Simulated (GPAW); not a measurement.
# KAlO3 (Pm-3m) in GPAW: further runs, part 2 of 2

GPAW 26.7.0. Earlier steps stand in the parts before.

### Step 3. Relaxation of cell and atoms, PBEsol, target pressure 10 GPa, at which the enthalpy is minimised

Contents of run.py:

```python
from ase import Atoms
from ase.filters import FrechetCellFilter
from ase.io import write
from ase.optimize import BFGS
from ase.units import GPa
from gpaw import GPAW, PW, setup_paths

setup_paths.insert(0, '.')

atoms = Atoms(['K', 'Al', 'O', 'O', 'O'],
              cell=[[3.867014, 0.0, 0.0],
                    [0.0, 3.867014, 0.0],
                    [0.0, 0.0, 3.867014]],
              scaled_positions=[[0.0, 0.0, 0.0],
                                [0.5, 0.5, 0.5],
                                [0.0, 0.5, 0.5],
                                [0.5, 0.0, 0.5],
                                [0.5, 0.5, 0.0]],
              pbc=True)

calc = GPAW(mode=PW(800),
            xc='PBEsol',
            kpts={'size': (7, 7, 7), 'gamma': True},
            occupations={'name': 'fermi-dirac', 'width': 0.05},
            nbands=28,
            convergence={'density': 1e-05, 'forces': 0.0001},
            maxiter=150,
            txt='gpaw.txt')
atoms.calc = calc
opt = BFGS(FrechetCellFilter(atoms, scalar_pressure=10 * GPa), trajectory='relax.traj', logfile='-')
done = opt.run(fmax=0.02, steps=60)
calc.write('gs.gpw')
write('result.traj', atoms)
print('Converged:', done)
print('Cell:', atoms.cell.cellpar().round(4))
print('Volume:', round(atoms.get_volume(), 4))
print(atoms.get_scaled_positions().round(5))
```

Potentials or basis: PAW data sets generated in the run's folder for this functional, pw.

Launch:

```sh
gpaw-setup -f PBEsol Al K O
OMP_NUM_THREADS=1 python run.py
```

gpaw.txt:

```text
__  _  _
 | _ |_)|_||  |
 |__||  | ||/\| - 26.7.0

Input parameters:
  mode=PW(ecut=800.0),
  convergence={'density': 1e-05, 'forces': 0.0001},
  kpts=MonkhorstPack(size=(7, 7, 7), gamma=True),
  maxiter=150,
  nbands=28,
  occupations=Occupations(name='fermi-dirac', width=0.05),
  xc=XC(name='PBEsol')

Diagonalizing LCAO Hamiltonian
Converting LCAO to pw mode
   .--------.
  /|        |
 * |        |
 |O|   Al   |
 | |        |
 | .-O------.
 |/    O   /
 K--------*

Atoms  # Å, Bohr magnetons
|   | symbol |        x |        y |        z |    initial magnetic moments |
|---|--------|----------|----------|----------|-----------------------------|
| 0 |      K | 0.000000 | 0.000000 | 0.000000 | ( 0.0000,  0.0000,  0.0000) |
| 1 |     Al | 1.933507 | 1.933507 | 1.933507 | ( 0.0000,  0.0000,  0.0000) |
| 2 |      O | 0.000000 | 1.933507 | 1.933507 | ( 0.0000,  0.0000,  0.0000) |
| 3 |      O | 1.933507 | 0.000000 | 1.933507 | ( 0.0000,  0.0000,  0.0000) |
| 4 |      O | 1.933507 | 1.933507 | 0.000000 | ( 0.0000,  0.0000,  0.0000) |
[... 273 lines left out ...]
No gap
No difference between direct/indirect transitions

Stress tensor  # eV/Ang^3
|         x |         y |        z |
|-----------|-----------|----------|
|  0.032181 | -0.000000 | 0.000000 |
| -0.000000 |  0.032181 | 0.000000 |
[... 612 lines left out ...]
|  0.000000 | -0.076167 |  0.000000 |
|  0.000000 |  0.000000 | -0.076167 |

Forces  # eV/Ang
|        x |        y |       z |
|----------|----------|---------|
| -0.00000 | -0.00000 | 0.00000 |  # K    0
|  0.00000 |  0.00000 | 0.00000 |  # Al   1
|  0.00000 |  0.00000 | 0.00000 |  # O    2
|  0.00000 |  0.00000 | 0.00000 |  # O    3
|  0.00000 |  0.00000 | 0.00000 |  # O    4

Interpolating wave functions to new cell

        O    Al
            O
             O
       K

Atoms  # Å, Bohr magnetons
|   | symbol |         x |        y |         z |    initial magnetic moments |
|---|--------|-----------|----------|-----------|-----------------------------|
| 0 |      K | -0.000000 | 0.000000 |  0.000000 | ( 0.0000,  0.0000,  0.0000) |
| 1 |     Al |  1.865818 | 1.865818 |  1.865818 | ( 0.0000,  0.0000,  0.0000) |
| 2 |      O |  0.000000 | 1.865818 |  1.865818 | ( 0.0000,  0.0000,  0.0000) |
| 3 |      O |  1.865818 | 0.000000 |  1.865818 | ( 0.0000,  0.0000,  0.0000) |
| 4 |      O |  1.865818 | 1.865818 | -0.000000 | ( 0.0000,  0.0000,  0.0000) |

Unit cell  # Å
| periodic |        x |         y |         z |  lengths |    angles |
|----------|----------|-----------|-----------|----------|-----------|
|      yes | 3.731637 |  0.000000 | -0.000000 | 3.731637 | 90.000000 |
|      yes | 0.000000 |  3.731637 | -0.000000 | 3.731637 | 90.000000 |
|      yes | 0.000000 | -0.000000 |  3.731637 | 3.731637 | 90.000000 |

Number of symmetries: 48
Symmetry operations  # r_c * U_cc + t_c -> r_c
|    | kind |            matrix            |
|----|------|------------------------------|
|  0 |  E   |  1, 0, 0,  0, 1, 0,  0, 0, 1 |
|  1 |  σ   |  1, 0, 0,  0, 1, 0,  0, 0,-1 |
|  2 |  σ   |  1, 0, 0,  0, 0, 1,  0, 1, 0 |
|  3 |  C4  |  1, 0, 0,  0, 0, 1,  0,-1, 0 |
|  4 |  C4  |  1, 0, 0,  0, 0,-1,  0, 1, 0 |
|  5 |  σ   |  1, 0, 0,  0, 0,-1,  0,-1, 0 |
|  6 |  σ   |  1, 0, 0,  0,-1, 0,  0, 0, 1 |
|  7 |  C2  |  1, 0, 0,  0,-1, 0,  0, 0,-1 |
|  8 |  σ   |  0, 1, 0,  1, 0, 0,  0, 0, 1 |
[... 251 lines left out ...]
No gap
No difference between direct/indirect transitions

Stress tensor  # eV/Ang^3
|         x |         y |         z |
|-----------|-----------|-----------|
| -0.061033 |  0.000000 |  0.000000 |
|  0.000000 | -0.061033 |  0.000000 |
|  0.000000 |  0.000000 | -0.061033 |

Forces  # eV/Ang
|        x |        y |       z |
|----------|----------|---------|
| -0.00000 |  0.00000 | 0.00000 |  # K    0
|  0.00000 | -0.00000 | 0.00000 |  # Al   1
| -0.00000 | -0.00000 | 0.00000 |  # O    2
|  0.00000 |  0.00000 | 0.00000 |  # O    3
| -0.00000 |  0.00000 | 0.00000 |  # O    4

# Writing to gs.gpw (mode='')
```

stdout:

```text
Step          Energy          fmax
BFGS:    0      -26.259936        1.094028
BFGS:    1      -26.308635        1.008915
BFGS:    2      -26.556978        0.140985
BFGS:    3      -26.561906        0.014359
Converged: True
Cell: [ 3.7316  3.7316  3.7316 90.     90.     90.    ]
Volume: 51.9635
[[0.  0.  0. ]
 [0.5 0.5 0.5]
 [0.  0.5 0.5]
 [0.5 0.  0.5]
 [0.5 0.5 0. ]]
```

Run time: 89 s. Hardware: 1 thread of Arm Neoverse V2, shared host; peak memory 0.23 GiB.

What came out:

```yaml
Free_energy: -29.8052 eV
Relaxed_volume: 10.39 Å³/atom
Relaxed_cell: a = 3.732 Å, b = 3.732 Å, c = 3.732 Å, α = 90.00°, β = 90.00°, γ = 90.00°
Space_group_after_relaxing_to_0.05_Å: Pm-3m (No. 221)
Energy_change_on_relaxing_the_enthalpy_is_what_falls: +12.7 meV/atom
Ionic_steps: 4
Pressure_after_relaxing: 9.8 GPa
Band_gap_on_the_k_mesh: none (metal or under the smearing width)
```

The path:
| step | energy change (eV) | largest force (eV/Å) | pressure (GPa) | volume (Å³) |
| --- | --- | --- | --- | --- |
| 1 | 0.0000 | 0.0000 | -5.16 | 57.83 |
| 2 | -0.0151 | 0.0000 | -4.11 | 57.29 |
| 3 | 0.1125 | 0.0000 | 12.20 | 51.26 |
| 4 | 0.0637 | 0.0000 | 9.78 | 51.96 |

Final structure:
```xyz
5
Lattice="3.7316 0.0000 0.0000 0.0000 3.7316 0.0000 0.0000 0.0000 3.7316" Properties=species:S:1:pos:R:3 pbc="T T T"
K     0.0000    0.0000    0.0000
Al    1.8658    1.8658    1.8658
O     0.0000    1.8658    1.8658
O     1.8658    0.0000    1.8658
O     1.8658    1.8658    0.0000
```

Levels at points of the mesh, in eV from the Fermi level:
| k point | band 11 | band 12 | band 13 | band 14 | band 15 | band 16 | band 17 | band 18 | band 19 | band 20 |
| --- | --- | --- | --- | --- | --- | --- | --- | --- | --- | --- |
| (0.00, 0.00, 0.00) | -0.60 | -0.60 | -0.60 | 0.12 | 0.12 | 0.12 | 8.14 | 8.93 | 8.93 | 10.65 |

Caveat: the real-space grid changes only in steps as the cell moves.

### Step 4. Relaxation of cell and atoms, PBEsol, target pressure 20 GPa, at which the enthalpy is minimised

Edit run.py of step 3 so:

```diff
@@ -29,3 +29,3 @@
 atoms.calc = calc
-opt = BFGS(FrechetCellFilter(atoms, scalar_pressure=10 * GPa), trajectory='relax.traj', logfile='-')
+opt = BFGS(FrechetCellFilter(atoms, scalar_pressure=20 * GPa), trajectory='relax.traj', logfile='-')
 done = opt.run(fmax=0.02, steps=60)
```

Launch:

```sh
gpaw-setup -f PBEsol Al K O
OMP_NUM_THREADS=1 python run.py
```

Run time: 1.8 min. Hardware: 1 thread of Arm Neoverse V2, shared host; peak memory 0.27 GiB.

It converged, with:

```
Free energy                                            : -29.5574 eV
Relaxed volume                                         : 9.86 Å³/atom
Relaxed cell                                           : a = 3.666 Å, b = 3.666 Å, c = 3.666 Å, α = 90.00°, β = 90.00°, γ = 90.00°
Space group after relaxing (to 0.05 Å)                 : Pm-3m (No. 221)
Energy change on relaxing (the enthalpy is what falls) : +62.3 meV/atom
Ionic steps                                            : 5
Pressure after relaxing                                : 20.0 GPa
Band gap on the k mesh                                 : none (metal or under the smearing width)
```

The path:
```csv
step,energy change (eV),largest force (eV/Å),pressure (GPa),volume (Å³)
1,0.0000,0.0000,-5.16,57.83
2,-0.0230,0.0000,-3.39,56.93
3,0.1782,0.0000,15.03,50.50
4,0.3337,0.0000,20.74,49.11
5,0.3115,0.0000,19.98,49.28
```

Final structure:
```xyz
5
Lattice="3.6663 0.0000 0.0000 0.0000 3.6663 0.0000 0.0000 0.0000 3.6663" Properties=species:S:1:pos:R:3 pbc="T T T"
K     0.0000    0.0000    0.0000
Al    1.8332    1.8332    1.8332
O     0.0000    1.8332    1.8332
O     1.8332    0.0000    1.8332
O     1.8332    1.8332    0.0000
```

Levels at points of the mesh, in eV from the Fermi level:
| k point | band 13 | band 14 | band 15 | band 16 | band 17 | band 18 |
| --- | --- | --- | --- | --- | --- | --- |
| (0.00, 0.00, 0.00) | -0.67 | 0.15 | 0.15 | 0.15 | 8.93 | 8.93 |

Caveat: the real-space grid changes only in steps as the cell moves.

### Step 5. Relaxation of cell and atoms, PBEsol, target pressure 30 GPa, at which the enthalpy is minimised

Edit run.py of step 4 so:

```diff
@@ -29,3 +29,3 @@
 atoms.calc = calc
-opt = BFGS(FrechetCellFilter(atoms, scalar_pressure=20 * GPa), trajectory='relax.traj', logfile='-')
+opt = BFGS(FrechetCellFilter(atoms, scalar_pressure=30 * GPa), trajectory='relax.traj', logfile='-')
 done = opt.run(fmax=0.02, steps=60)
```

Launch:

```sh
gpaw-setup -f PBEsol Al K O
OMP_NUM_THREADS=1 python run.py
```

It took 1.8 min on 1 thread of Arm Neoverse V2, shared host; peak memory 0.26 GiB.

It converged, with:

- Free energy: -29.2372 eV
- Relaxed volume: 9.44 Å³/atom
- Relaxed cell: a = 3.615 Å, b = 3.615 Å, c = 3.615 Å, α = 90.00°, β = 90.00°, γ = 90.00°
- Space group after relaxing (to 0.05 Å): Pm-3m (No. 221)
- Energy change on relaxing (the enthalpy is what falls): +126.4 meV/atom
- Ionic steps: 5
- Pressure after relaxing: 29.9 GPa
- Band gap on the k mesh: none (metal or under the smearing width)

The path:
| step | energy change (eV) | largest force (eV/Å) | pressure (GPa) | volume (Å³) |
| --- | --- | --- | --- | --- |
| 1 | 0.0000 | 0.0000 | -5.16 | 57.83 |
| 2 | -0.0294 | 0.0000 | -2.65 | 56.58 |
| 3 | 0.2089 | 0.0000 | 16.25 | 50.18 |
| 4 | 0.7305 | 0.0000 | 32.60 | 46.72 |
| 5 | 0.6318 | 0.0000 | 29.87 | 47.22 |

Final structure:
```yaml
crystal:
  lattice:
    - [3.61451, 0.00000, 0.00000]
    - [0.00000, 3.61451, 0.00000]
    - [0.00000, 0.00000, 3.61451]
  atoms:
    - { symbol: K, position: [0.00000, 0.00000, 0.00000] }
    - { symbol: Al, position: [0.50000, 0.50000, 0.50000] }
    - { symbol: O, position: [0.00000, 0.50000, 0.50000] }
    - { symbol: O, position: [0.50000, 0.00000, 0.50000] }
    - { symbol: O, position: [0.50000, 0.50000, 0.00000] }
```

Levels at points of the mesh, in eV from the Fermi level:
```
           k point  band 11  band 12  band 13  band 14  band 15  band 16  band 17  band 18  band 19  band 20
(0.00, 0.00, 0.00)    -0.73    -0.73    -0.73     0.19     0.19     0.19     8.93     8.93     9.64    10.71
```

Caveat: the real-space grid changes only in steps as the cell moves; the volume moved by over 15 % at a fixed basis, so the end points are rough.

### Step 6. The runs side by side

```csv
cell,target pressure,gap on the mesh (eV),pressure (GPa)
relaxed to 5 GPa,5 GPa,none,4.9
relaxed to 10 GPa,10 GPa,none,9.8
relaxed to 20 GPa,20 GPa,none,20.0
relaxed to 30 GPa,30 GPa,none,29.9
```

Alike in all rows: task relaxation of cell and atoms; level PBEsol; potentials or basis PAW data sets generated in the run's folder for this functional, pw; no spin polarisation; k mesh 7 × 7 × 7; cutoff (eV) 800; smearing fermi-dirac 0.05 eV.

Caveats: the real-space grid changes only in steps as the cell moves; the volume moved by over 15 % at a fixed basis, so the end points are rough (some runs).

Total energies depend on the potentials used, so only differences within one code and one set of settings carry meaning.
